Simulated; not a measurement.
# In2Pt: stress in a strained cell

Aim: deform In2Pt (equal xx and yy strain of -2 %) and compute stress, forces and field gradients with LAPW, PAW and all-electron datasets made for the crystal.

Program: an electronic-structure code. Level of theory: DFT PBEsol, scalar-relativistic. These are calculated values, not measurements.

## (1) Starting point

Symmetry: Fm-3m, No. 225, cubic system. Conventional cell: a = 6.364 Å, b = 6.364 Å, c = 6.364 Å, α = 90.00°, β = 90.00°, γ = 90.00°. In (site symmetry -43m) has 4 Pt at 2.76 Å in its first shell of neighbours. Around Pt (site symmetry m-3m) lie 8 In at 2.76 Å.

Structure file:

```xyz
3
Lattice="0.0000 3.1820 3.1820 3.1820 0.0000 3.1820 3.1820 3.1820 0.0000" Properties=species:S:1:pos:R:3 pbc="T T T"
In    1.5910    1.5910    1.5910
In    4.7730    4.7730    4.7730
Pt    0.0000    0.0000    0.0000
```

Atoms are numbered in the order of the input: In1, In2, Pt3.

## (2) The deformed structure

Space group Fm-3m before, I4/mmm after.

## (3) All-electron LAPW

Input file input.yaml:

```yaml
crystal:
  lattice:
    - [0.0, 3.11836, 3.182]
    - [3.11836, 0.0, 3.182]
    - [3.11836, 3.11836, 0.0]
  atoms:
    - { symbol: In, position: [0.25, 0.25, 0.25] }
    - { symbol: In, position: [0.75, 0.75, 0.75] }
    - { symbol: Pt, position: [0.0, 0.0, 0.0] }
kpoints:
  mp_grid: { grid: [11, 11, 11] }
  band_path:
    path:
      - [0.0, 0.0, 0.0]
      - [0.0, 0.5, 0.5]
      - [0.25, 0.75, 0.5]
      - [0.0, 0.5, 0.0]
      - [0.0, 0.0, 0.0]
      - [0.5, 0.5, 0.0]
      - [0.37005, 0.62995, 0.0]
      - [-0.37005, 0.37005, 0.0]
      - [0.0, 0.0, 0.0]
    npoints: 5
scf:
  occupations: { method: fermi_dirac, width: 0.08 }
hamiltonian:
  xc: pbesol
  pseudopotentials: { kind: all_electron, lapw: { basis_error: 0.001 } }
output:
  forces: true
  stress: true
  eigenvalues: true
```

Run with:

```bash
$ dft run input.yaml --threads 1 --pin off --max-ram 4096MiB --backend cpu --events-out ev --progress --plain --runs-dir out
```

Log, shortened:

```text
LAPW: plane waves up to 8.576 Å⁻¹, error target 1.0e-3 eV per atom; small_component_spin mean_spin; In in spheres of 1.354 Å, 21 of its electrons in bands, Dirac shells []; Pt in spheres of 1.365 Å, 42 of its electrons in bands, Dirac shells []
[...]
Pseudopotentials: kind: all_electron
Pseudopotential: In, LAPW, valence charge 21, Koelling and Harmon's equation, gaussian nucleus
Pseudopotential: Pt, LAPW, valence charge 42, Koelling and Harmon's equation, gaussian nucleus
Functional definition: PBEsol
[...]
Crystal: 3 atoms, lattice volume = 61.885 Å³
Basis set: ecut = 280.21800997287113 eV, 645 PW (Γ), exchange–correlation at level 2
Bands: 51, of which v1, the nominal top of the filled ones, is band 42 counted from 1 (41 counted from 0)
Symmetry: 16 space group operations
Space group: I4/mmm (ITA 139), of the structure as read, at distance tolerance 4.0e-5 Å
k-points: 126 of 1331
[...]
SCF iter   1: F=—  HF=-820767.031173 eV  |F-HF|=—  |Δ(HF+E_count)|=         —  Δρ=2.15e-2  dr2=1.95e-1  ethr=2.32e-4  ⟨swp⟩=2.9  Hψ=40926  notcnv=0
[...]
the basis was enlarged: its passes take 210.4 KiB over the memory plan, 1 of 1 planned eigensolver slots
[...]
SCF iter   8: F=-820766.674715 eV  HF=-820766.674715 eV  |F-HF|=5.24e-9  |Δ(HF+E_count)|=   9.91e-8  Δρ=4.81e-6  dr2=1.29e-8  ethr=2.12e-10  ⟨swp⟩=2.2  Hψ=18339  notcnv=0
[...]
NSCF: frozen V_eff on 41 k-points
SCF converged after 8 iterations
Free energy (F): -820766.674715 eV
[...]
E sigma→0 (E₀):  -820766.661948 eV
Entropy (-TS):   -0.025534 eV (-8.511 meV/atom)
Fermi energy:    18.313948 eV
[...]
--- Forces (eV/Å), atoms counted from 1 ---
  atom   1  In    -0.00000000    -0.00000000     0.00000000
  atom   2  In    -0.00000000     0.00000000     0.00000000
  atom   3  Pt     0.00000000     0.00000000    -0.00000000
[...]
--- Stress (GPa, compression-positive) ---
        5.872348       0.000000       0.000000
        0.000000       5.872348       0.000000
        0.000000       0.000000       4.652629
  P = ⅓ Tr σ = 5.4658 GPa (54.658 kbar)
--- Band table (eV; the first three rows and the last of 126) ---
[...]
```

Wall time 2.2 min (1 thread of Arm Neoverse V1, shared host); peak memory 1 GiB.

Result: pressure 5.47 GPa; no gap.

## (4) PAW on the default files

Input file input.yaml:

```yaml
crystal:
  lattice:
    - [0.0, 3.11836, 3.182]
    - [3.11836, 0.0, 3.182]
    - [3.11836, 3.11836, 0.0]
  atoms:
    - { symbol: In, position: [0.25, 0.25, 0.25] }
    - { symbol: In, position: [0.75, 0.75, 0.75] }
    - { symbol: Pt, position: [0.0, 0.0, 0.0] }
kpoints:
  mp_grid: { grid: [11, 11, 11] }
scf:
  occupations: { method: fermi_dirac, width: 0.08 }
hamiltonian:
  xc: pbesol
  pseudopotentials: { kind: paw }
output:
  forces: true
  stress: true
  eigenvalues: true
  efg: { contact_densities: true }
```

Run with:

```bash
$ dft run input.yaml --threads 1 --pin off --max-ram 4096MiB --backend cpu --events-out ev --progress --plain --runs-dir out
```

Log, shortened:

```text
In, Pt: output.efg is read without spin–orbit coupling, which moves field gradients at and beside such atoms by some per cent and up to a factor of two; PAW files take it under magnetization.noncollinear and magnetization.spin_orbit
[...]
Pseudopotentials: kind: paw
Pseudopotential: In, paw, valence charge 13, recommended cutoff 420 eV (normal)
Pseudopotential: Pt, paw, valence charge 18, recommended cutoff 420 eV (normal)
Functional definition: PBEsol
[...]
Crystal: 3 atoms, lattice volume = 61.885 Å³
Basis set: ecut = 420 eV, 1243 PW (Γ), exchange–correlation on 60×60×60 points (8 copies of the dense FFT grid, shifted against one another)
Bands: 27, of which v1, the nominal top of the filled ones, is band 22 counted from 1 (21 counted from 0)
Symmetry: 16 space group operations
Space group: I4/mmm (ITA 139), of the structure as read, at distance tolerance 4.0e-5 Å
[...]
  atom   2  In    -0.00000000    -0.00000000     0.00000000
  atom   3  Pt     0.00000000     0.00000000     0.00000000
[...]
--- Stress (GPa, compression-positive) ---
        5.856603       0.000000       0.000000
        0.000000       5.856603       0.000000
        0.000000       0.000000       4.637903
  P = ⅓ Tr σ = 5.4504 GPa (54.504 kbar)
--- PAW observables at the nuclei: V_zz in 10²¹ V/m², potentials from the cell's mean, atoms counted from 1 ---
  atom   1  In V_zz =    +0.085191   η = 0.0000   by run symmetry: allowed
            electrostatic potential = -7945.316276 V   contact ρ = 1131356.969968 e/Å³
  atom   2  In V_zz =    +0.085191   η = 0.0000   by run symmetry: allowed
            electrostatic potential = -7945.316276 V   contact ρ = 1131356.969968 e/Å³
  atom   3  Pt V_zz =    -0.401364   η = 0.0000   by run symmetry: allowed
            electrostatic potential = -16118.852972 V   contact ρ = 12069470.779209 e/Å³
--- Band table (eV; the first three rows and the last of 126) ---
[... band rows left out ...]
[...]
```

Wall time 14 s (1 thread of Arm Neoverse V1, shared host); peak memory 0.5 GiB.

This run gives: pressure 5.45 GPa; no gap; Vzz In1 0.09 (η = 0.00), Pt3 -0.40 (η = 0.00) (10²¹ V/m²).

## (5) Datasets made for this crystal

Edit input.yaml of step 4 so:

```diff
@@ -15,3 +15,3 @@
   xc: pbesol
-  pseudopotentials: { kind: paw }
+  pseudopotentials: { kind: all_electron, datasets: crystal }
 output:
```

Run with:

```bash
$ dft run input.yaml --threads 1 --pin off --max-ram 4096MiB --backend cpu --events-out ev --progress --plain --runs-dir out
```

Log, shortened:

```text
[...]
In, Pt: output.efg is read without spin–orbit coupling, which moves field gradients at and beside such atoms by some per cent and up to a factor of two; PAW files take it under magnetization.noncollinear and magnetization.spin_orbit
[...]
Pseudopotentials: kind: all_electron
Pseudopotential: In, paw, valence charge 21, recommended cutoff 260 eV (normal), Koelling and Harmon's equation, gaussian nucleus
Pseudopotential: Pt, paw, valence charge 18, recommended cutoff 260 eV (normal), Koelling and Harmon's equation, gaussian nucleus
Functional definition: PBEsol
[...]
Crystal: 3 atoms, lattice volume = 61.885 Å³
Basis set: ecut = 260 eV, 577 PW (Γ), exchange–correlation on 48×48×48 points (8 copies of the dense FFT grid, shifted against one another)
Bands: 22, of which v1, the nominal top of the filled ones, is band 18 counted from 1 (17 counted from 0)
[...]
        0.000000      -0.000000       4.651304
  P = ⅓ Tr σ = 5.4643 GPa (54.643 kbar)
  It holds what live shells' own plane waves past their cutoff add
--- PAW observables at the nuclei: V_zz in 10²¹ V/m², potentials from the cell's mean, atoms counted from 1 ---
  atom   1  In V_zz =    +0.073830   η = 0.0000   by run symmetry: allowed
            electrostatic potential = -7943.331176 V   contact ρ = 1131287.059960 e/Å³
  atom   2  In V_zz =    +0.073830   η = 0.0000   by run symmetry: allowed
            electrostatic potential = -7943.331176 V   contact ρ = 1131287.059960 e/Å³
  atom   3  Pt V_zz =    -0.414083   η = 0.0000   by run symmetry: allowed
            electrostatic potential = -16115.936375 V   contact ρ = 12062336.941911 e/Å³
--- Band table (eV; the first three rows and the last of 126) ---
  k-point 0: bands = ["3.5194", "3.5585", "3.7352", "3.7616", "3.7616", "4.1145", "4.1145", "4.1313", "4.3739", "4.3994", "8.0285", "13.8736", "13.8736", "13.8969", "15.3271", "15.3740", "19.6069", "22.8544", "22.8544", "23.0163"]
[...]
```

Wall time 45 s (1 thread of Arm Neoverse V1, shared host); peak memory 0.99 GiB.

Result: pressure 5.46 GPa; no gap; Vzz In1 0.07 (η = 0.00), Pt3 -0.41 (η = 0.00) (10²¹ V/m²).

## (6) Side by side

Stress (GPa, compression positive):

| method | xx | yy | zz | yz | xz | xy |
| --- | --- | --- | --- | --- | --- | --- |
| LAPW | 5.87 | 5.87 | 4.65 | 0.00 | 0.00 | 0.00 |
| PAW | 5.86 | 5.86 | 4.64 | 0.00 | 0.00 | 0.00 |
| crystal datasets | 5.87 | 5.87 | 4.65 | 0.00 | 0.00 | 0.00 |

| method | pressure (GPa) | Vzz In1 (10²¹ V/m²) | Vzz Pt3 (10²¹ V/m²) | SCF cycles, by the record's count |
| --- | --- | --- | --- | --- |
| LAPW | 5.47 | – | – | 8 |
| PAW | 5.45 | 0.09 | -0.40 | 6 |
| crystal datasets | 5.46 | 0.07 | -0.41 | 11 |

## (7) Summary of results

| quantity | value |
| --- | --- |
| pressure | LAPW 5.47, PAW 5.45, crystal datasets 5.46 GPa |
| largest shear or deviatoric stress (LAPW) | 0.81 GPa |

What this shows: The largest part of the stress beyond the pressure is 0.81 GPa in size, in the zz component; the atoms are carried along and not relaxed. No run of the undeformed cell stands beside it, so pressure and stress hold what the given cell had before the change, as far as its symmetry allows. PAW: stress within 0.02 GPa of LAPW. Crystal datasets: stress within 0.01 GPa of LAPW. Spin-orbit coupling is left out, though the cell holds Pt; in elements this heavy it can shift bands and gaps by tenths of an eV.
